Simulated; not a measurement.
# The first electron to leave Cr²⁺

Cr²⁺ stands in [Ar] 3d(3/2: 4, 5/2: 0). From which sub-shell is an electron easiest to take? Each removal is a run of its own. The parent's configuration is the lowest that an earlier search found at this level.

Method: Dirac Kohn-Sham, relativistic LDA (MacDonald-Vosko exchange, VWN5 correlation), spin-unpolarised, spherical densities, finite nucleus. Code: a radial shooting solver on a logarithmic mesh, Libxc functionals.

5 further runs of the same task are left out: 5 set aside as unsound or not needed.

## (1) Starting point

```
element            : chromium (Z = 24)
charge             : +2
electrons          : 22
configuration      : [Ar] 3d(3/2: 4, 5/2: 0)
nuclear rms radius : 3.6452 fm
```

A shell typed twice in an input gives the lower j, then the higher j.

## (2) The parent, Cr²⁺

From an earlier run at this level the parent has E = -1046.881324 hartree and these outer levels (eV):

| level | occupation | energy (eV) |
| --- | --- | --- |
| 2s1/2 | 2 | -685.59 |
| 2p1/2 | 2 | -586.80 |
| 2p3/2 | 4 | -578.20 |
| 3s1/2 | 2 | -94.586 |
| 3p1/2 | 2 | -67.046 |
| 3p3/2 | 4 | -66.007 |
| 3d3/2 | 4 | -23.181 |
| 3d5/2 | 0 | -23.086 |

## (3) Remove 3d3/2: [Ar] 3d(3/2: 3, 5/2: 0)

Settings of this run:

```text
Z 24
configuration [Ar] 3d3 3d0
relativity Dirac
functional lda_x_rel,vwn5
spin unpolarised
j_filling energy
nucleus finite rms 3.6452 fm
c 137.035999084
```

## (4) Remove 3p3/2: [Ne] 3s2 3p(1/2: 2, 3/2: 3) 3d(3/2: 4, 5/2: 0)

Input: that of step 3 with these lines changed.

```diff
@@ -1,3 +1,3 @@
 Z 24
-configuration [Ar] 3d3 3d0
+configuration [Ne] 3s2 3p2 3p3 3d4 3d0
 relativity Dirac
```

## (5) Remove 3p1/2: [Ne] 3s2 3p(1/2: 1, 3/2: 4) 3d(3/2: 4, 5/2: 0)

Input: that of step 4 with these lines changed.

```diff
@@ -1,3 +1,3 @@
 Z 24
-configuration [Ne] 3s2 3p2 3p3 3d4 3d0
+configuration [Ne] 3s2 3p1 3p4 3d4 3d0
 relativity Dirac
```

## (6) Remove 3s1/2: [Ne] 3s1 3p6 3d(3/2: 4, 5/2: 0)

Input: that of step 5 with these lines changed.

```diff
@@ -1,3 +1,3 @@
 Z 24
-configuration [Ne] 3s2 3p1 3p4 3d4 3d0
+configuration [Ne] 3s1 3p6 3d4 3d0
 relativity Dirac
```

## (7) Ion rearranged (move 3d3/2 to 4s1/2 after a removal): [Ar] 3d(3/2: 2, 5/2: 0) 4s1

Input: that of step 6 with these lines changed.

```diff
@@ -1,3 +1,3 @@
 Z 24
-configuration [Ne] 3s1 3p6 3d4 3d0
+configuration [Ar] 3d2 3d0 4s1
 relativity Dirac
```

## (8) Ion rearranged (move 3d3/2 to 4p1/2 after a removal): [Ar] 3d(3/2: 2, 5/2: 0) 4p(1/2: 1, 3/2: 0)

Input: that of step 7 with these lines changed.

```diff
@@ -1,3 +1,3 @@
 Z 24
-configuration [Ar] 3d2 3d0 4s1
+configuration [Ar] 3d2 3d0 4p1 4p0
 relativity Dirac
```

Q: Predict the outcome of this session. Wanted: for each run, case; final configuration; Δ-SCF; −ε of the level emptied.

**Answer**, as computed:

```csv
case,final configuration,Δ-SCF (eV),−ε of the level emptied (eV)
remove 3d3/2,"[Ar] 3d(3/2: 3, 5/2: 0)",31.079,23.181
ion rearranged (move 3d3/2 to 4s1/2 after a removal),"[Ar] 3d(3/2: 2, 5/2: 0) 4s1",43.473,-
ion rearranged (move 3d3/2 to 4p1/2 after a removal),"[Ar] 3d(3/2: 2, 5/2: 0) 4p(1/2: 1, 3/2: 0)",50.078,-
remove 3p3/2,"[Ne] 3s2 3p(1/2: 2, 3/2: 3) 3d(3/2: 4, 5/2: 0)",74.991,66.007
remove 3p1/2,"[Ne] 3s2 3p(1/2: 1, 3/2: 4) 3d(3/2: 4, 5/2: 0)",76.075,67.046
remove 3s1/2,"[Ne] 3s1 3p6 3d(3/2: 4, 5/2: 0)",103.90,94.586
```

**Reading.** The 3d3/2 electron leaves first, at 31.079 eV; the next cheapest, 3p3/2, costs 74.991 eV. 3d3/2 is also the highest occupied level of the parent. NIST lists 30.96 eV (measured), between the same two configurations. Spin polarisation and multiplet splitting are left out, so open shells lie too high by an amount that depends on their filling.

**Sources of the measured values.**

NIST reports: ionisation energy of Cr²⁺ 30.959 ± 0.025 eV.

Run times: 7 timed runs behind this took 0.05 to 0.06 s of wall time each (median 0.06 s), on one thread (processor not recorded).
